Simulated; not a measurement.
**TiTc: response to strain**

TiTc is deformed so: zz strain of +1 %. What stress and forces result, by LAPW, PAW and all-electron datasets made for the crystal?

Program: an electronic-structure code. Level of theory: DFT PBEsol, scalar-relativistic. These are calculated values, not measurements.

**1. The starting structure**

The structure is cubic, space group Pm-3m (No. 221). The conventional cell has a = 3.110 Å, b = 3.110 Å, c = 3.110 Å, α = 90.00°, β = 90.00°, γ = 90.00°. Ti (site symmetry m-3m) is surrounded by 8 Tc at 2.69 Å. Tc (site symmetry m-3m) is surrounded by 8 Ti at 2.69 Å.

Coordinates:

```xyz
2
Lattice="3.1100 0.0000 0.0000 0.0000 3.1100 0.0000 0.0000 0.0000 3.1100" Properties=species:S:1:pos:R:3 pbc="T T T"
Ti    1.5550    1.5550    1.5550
Tc    0.0000    0.0000    0.0000
```

Atoms are numbered in the order of the input: Ti1, Tc2.

**2. After the deformation**

Space group Pm-3m before, P4/mmm after.

**3. Full-potential LAPW**

input.yaml reads:

```yaml
crystal:
  lattice:
    - [3.11, 0.0, 0.0]
    - [0.0, 3.11, 0.0]
    - [0.0, 0.0, 3.1411]
  atoms:
    - { symbol: Ti, position: [0.5, 0.5, 0.5] }
    - { symbol: Tc, position: [0.0, 0.0, 0.0] }
kpoints:
  mp_grid: { grid: [12, 12, 12] }
  band_path:
    path:
      - [0.0, 0.0, 0.0]
      - [0.0, 0.5, 0.0]
      - [0.5, 0.5, 0.0]
      - [0.0, 0.0, 0.0]
      - [0.0, 0.0, 0.5]
      - [0.0, 0.5, 0.5]
      - [0.5, 0.5, 0.5]
      - [0.0, 0.0, 0.5]
      - [0.0, 0.5, 0.0]
    npoints: 5
scf:
  occupations: { method: fermi_dirac, width: 0.08 }
hamiltonian:
  xc: pbesol
  pseudopotentials: { kind: all_electron, lapw: { basis_error: 0.00025 } }
output:
  forces: true
  stress: true
  eigenvalues: true
```

Run with:

```console
$ dft run input.yaml --threads 1 --pin off --max-ram 3072MiB --backend cpu --events-out ev --progress --plain --runs-dir out
```

The program printed, shortened:

```text
LAPW: plane waves up to 8.818 Å⁻¹, error target 2.5e-4 eV per atom; small_component_spin mean_spin; Ti in spheres of 1.340 Å, 12 of its electrons in bands, Dirac shells []; Tc in spheres of 1.362 Å, 31 of its electrons in bands, Dirac shells []
[...]
Pseudopotentials: kind: all_electron
Pseudopotential: Ti, LAPW, valence charge 12, Koelling and Harmon's equation, gaussian nucleus
Pseudopotential: Tc, LAPW, valence charge 31, Koelling and Harmon's equation, gaussian nucleus
Functional definition: PBEsol
[...]
Crystal: 2 atoms, lattice volume = 30.381 Å³
Basis set: ecut = 296.2298641660442 eV, 365 PW (Γ), exchange–correlation at level 2
Bands: 26, of which v1, the nominal top of the filled ones, is band 22 counted from 1 (21 counted from 0)
Symmetry: 16 space group operations
Space group: P4/mmm (ITA 123), of the structure as read, at distance tolerance 3.1e-5 Å
k-points: 196 of 1728
[...]
SCF iter   1: F=—  HF=-139775.210640 eV  |F-HF|=—  |Δ(HF+E_count)|=         —  Δρ=5.01e-2  dr2=1.27e0  ethr=2.95e-3  ⟨swp⟩=2.0  Hψ=32393  notcnv=0
[...]
the basis was enlarged: its passes take 1.5 MiB over the memory plan, 1 of 1 planned eigensolver slots
[...]
SCF iter  11: F=-139774.572277 eV  HF=-139774.572277 eV  |F-HF|=8.44e-10  |Δ(HF+E_count)|=   5.16e-8  Δρ=2.22e-6  dr2=1.87e-9  ethr=6.03e-10  ⟨swp⟩=2.0  Hψ=15664  notcnv=0
[...]
NSCF: frozen V_eff on 41 k-points
SCF converged after 11 iterations
Free energy (F): -139774.572277 eV
[...]
E sigma→0 (E₀):  -139774.555129 eV
Entropy (-TS):   -0.034297 eV (-17.149 meV/atom)
Fermi energy:    19.023869 eV
[...]
--- Forces (eV/Å), atoms counted from 1 ---
  atom   1  Ti    -0.00000000    -0.00000000     0.00000000
  atom   2  Tc    -0.00000000     0.00000000     0.00000000
[...]
--- Stress (GPa, compression-positive) ---
       -9.234549       0.000000       0.000000
        0.000000      -9.234549       0.000000
        0.000000       0.000000     -11.301075
  P = ⅓ Tr σ = -9.9234 GPa (-99.234 kbar)
--- Band table (eV; the first three rows and the last of 196) ---
[...]
```

It took 74 s on 1 thread of Arm Neoverse V2, shared host; peak memory 0.8 GiB.

Read from it: pressure -9.92 GPa; no gap.

**4. PAW with frozen cores**

input.yaml reads:

```yaml
crystal:
  lattice:
    - [3.11, 0.0, 0.0]
    - [0.0, 3.11, 0.0]
    - [0.0, 0.0, 3.1411]
  atoms:
    - { symbol: Ti, position: [0.5, 0.5, 0.5] }
    - { symbol: Tc, position: [0.0, 0.0, 0.0] }
kpoints:
  mp_grid: { grid: [12, 12, 12] }
scf:
  occupations: { method: fermi_dirac, width: 0.08 }
hamiltonian:
  xc: pbesol
  pseudopotentials: { kind: paw }
output:
  forces: true
  stress: true
  eigenvalues: true
  efg: { contact_densities: true }
```

Run with:

```console
$ dft run input.yaml --threads 1 --pin off --max-ram 3072MiB --backend cpu --events-out ev --progress --plain --runs-dir out
```

The program printed, shortened:

```text
Tc: output.efg is read without spin–orbit coupling, which moves field gradients at and beside such atoms by some per cent and up to a factor of two; PAW files take it under magnetization.noncollinear and magnetization.spin_orbit
[...]
Pseudopotentials: kind: paw
Pseudopotential: Ti, paw, valence charge 12, recommended cutoff 420 eV (normal)
Pseudopotential: Tc, paw, valence charge 15, recommended cutoff 500 eV (normal)
[... 1 set-up line as earlier in the session ...]
[...]
Crystal: 2 atoms, lattice volume = 30.381 Å³
Basis set: ecut = 500 eV, 751 PW (Γ), exchange–correlation on 48×48×48 points (8 copies of the dense FFT grid, shifted against one another)
Bands: 18, of which v1, the nominal top of the filled ones, is band 14 counted from 1 (13 counted from 0)
[... 2 set-up lines as earlier in the session ...]
k-points: 196 of 1728
[...]
  atom   1  Ti     0.00000000     0.00000000     0.00000000
  atom   2  Tc     0.00000000     0.00000000     0.00000000
[...]
--- Stress (GPa, compression-positive) ---
       -9.243973       0.000000       0.000000
        0.000000      -9.243973       0.000000
        0.000000       0.000000     -11.310751
  P = ⅓ Tr σ = -9.9329 GPa (-99.329 kbar)
--- PAW observables at the nuclei: V_zz in 10²¹ V/m², potentials from the cell's mean, atoms counted from 1 ---
  atom   1  Ti V_zz =    +0.072844   η = 0.0000   by run symmetry: allowed
            electrostatic potential = -2536.881691 V   contact ρ = 56645.725274 e/Å³
  atom   2  Tc V_zz =    +0.373637   η = 0.0000   by run symmetry: allowed
            electrostatic potential = -6580.601344 V   contact ρ = 681483.138352 e/Å³
--- Band table (eV; the first three rows and the last of 196) ---
  k-point 0: bands = ["-48.2975", "-38.3624", "-20.3297", "-20.3167", "-20.3167", "-14.6268", "-14.6166", "-14.6166", "11.2890", "13.7866", "13.8083", "17.4319", "17.4319", "17.5213", "20.1518", "20.2575", "21.8669", "21.8909"]
[...]
```

It took 9.6 s on 1 thread of Arm Neoverse V2, shared host; peak memory 0.42 GiB.

This run gives: pressure -9.93 GPa; no gap; Vzz Ti1 0.07 (η = 0.00), Tc2 0.37 (η = 0.00) (10²¹ V/m²).

**5. All-electron PAW on datasets made for the crystal**

input.yaml: that of step 4 with these lines changed.

```diff
@@ -14,3 +14,3 @@
   xc: pbesol
-  pseudopotentials: { kind: paw }
+  pseudopotentials: { kind: all_electron, datasets: crystal }
 output:
```

Run with:

```console
$ dft run input.yaml --threads 1 --pin off --max-ram 3072MiB --backend cpu --events-out ev --progress --plain --runs-dir out
```

The program printed, shortened:

```text
[...]
band count auto-derived: 21 (N_el = 27.0; filled up to band 14; 18 by the electrons, moments and atoms)
Tc: output.efg is read without spin–orbit coupling, which moves field gradients at and beside such atoms by some per cent and up to a factor of two; PAW files take it under magnetization.noncollinear and magnetization.spin_orbit
[...]
[... 1 set-up line as earlier in the session ...]
Pseudopotential: Ti, paw, valence charge 12, recommended cutoff 280 eV (normal), Koelling and Harmon's equation, gaussian nucleus
Pseudopotential: Tc, paw, valence charge 15, recommended cutoff 280 eV (normal), Koelling and Harmon's equation, gaussian nucleus
[... 1 set-up line as earlier in the session ...]
[...]
Crystal: 2 atoms, lattice volume = 30.381 Å³
Basis set: ecut = 280 eV, 341 PW (Γ), exchange–correlation on 36×36×36 points (8 copies of the dense FFT grid, shifted against one another)
[...]
  atom   1  Ti     0.00000000     0.00000000     0.00000000
  atom   2  Tc    -0.00000000     0.00000000     0.00000000
[...]
--- Stress (GPa, compression-positive) ---
       -9.232011       0.000000       0.000000
        0.000000      -9.232011       0.000000
        0.000000       0.000000     -11.298454
  P = ⅓ Tr σ = -9.9208 GPa (-99.208 kbar)
--- PAW observables at the nuclei: V_zz in 10²¹ V/m², potentials from the cell's mean, atoms counted from 1 ---
  atom   1  Ti V_zz =    +0.074003   η = 0.0000   by run symmetry: allowed
            electrostatic potential = -2535.417927 V   contact ρ = 56692.646539 e/Å³
  atom   2  Tc V_zz =    +0.367195   η = 0.0000   by run symmetry: allowed
            electrostatic potential = -6576.064624 V   contact ρ = 654280.108604 e/Å³
--- Band table (eV; the first three rows and the last of 196) ---
  k-point 0: bands = ["-46.9581", "-37.0226", "-18.9920", "-18.9790", "-18.9790", "-13.2887", "-13.2786", "-13.2786", "12.6282", "15.1260", "15.1476", "18.7720", "18.7720", "18.8613", "21.4920", "21.5978", "23.2062", "23.2303", "23.2303"]
[...]
```

It took 27 s on 1 thread of Arm Neoverse V2, shared host; peak memory 0.71 GiB.

Result: pressure -9.92 GPa; no gap; Vzz Ti1 0.07 (η = 0.00), Tc2 0.37 (η = 0.00) (10²¹ V/m²).

**6. Side by side**

Stress (GPa, compression positive):

```
          method     xx     yy      zz    yz    xz    xy
            LAPW  -9.23  -9.23  -11.30  0.00  0.00  0.00
             PAW  -9.24  -9.24  -11.31  0.00  0.00  0.00
crystal datasets  -9.23  -9.23  -11.30  0.00  0.00  0.00
```

| method | pressure (GPa) | Vzz Ti1 (10²¹ V/m²) | Vzz Tc2 (10²¹ V/m²) | SCF cycles, all passes |
| --- | --- | --- | --- | --- |
| LAPW | -9.92 | – | – | 11 |
| PAW | -9.93 | 0.07 | 0.37 | 7 |
| crystal datasets | -9.92 | 0.07 | 0.37 | 11 |

**7. What came out**

| quantity | value |
| --- | --- |
| pressure | LAPW -9.92, PAW -9.93, crystal datasets -9.92 GPa |
| largest shear or deviatoric stress (LAPW) | 1.38 GPa |

What this shows: The largest part of the stress beyond the pressure is 1.38 GPa in size, in the zz component; the atoms are carried along and not relaxed. No run of the undeformed cell stands beside it, so the pressure holds what the given cell had before the change. PAW: stress within 0.01 GPa of LAPW. Crystal datasets: stress within 0.01 GPa of LAPW.
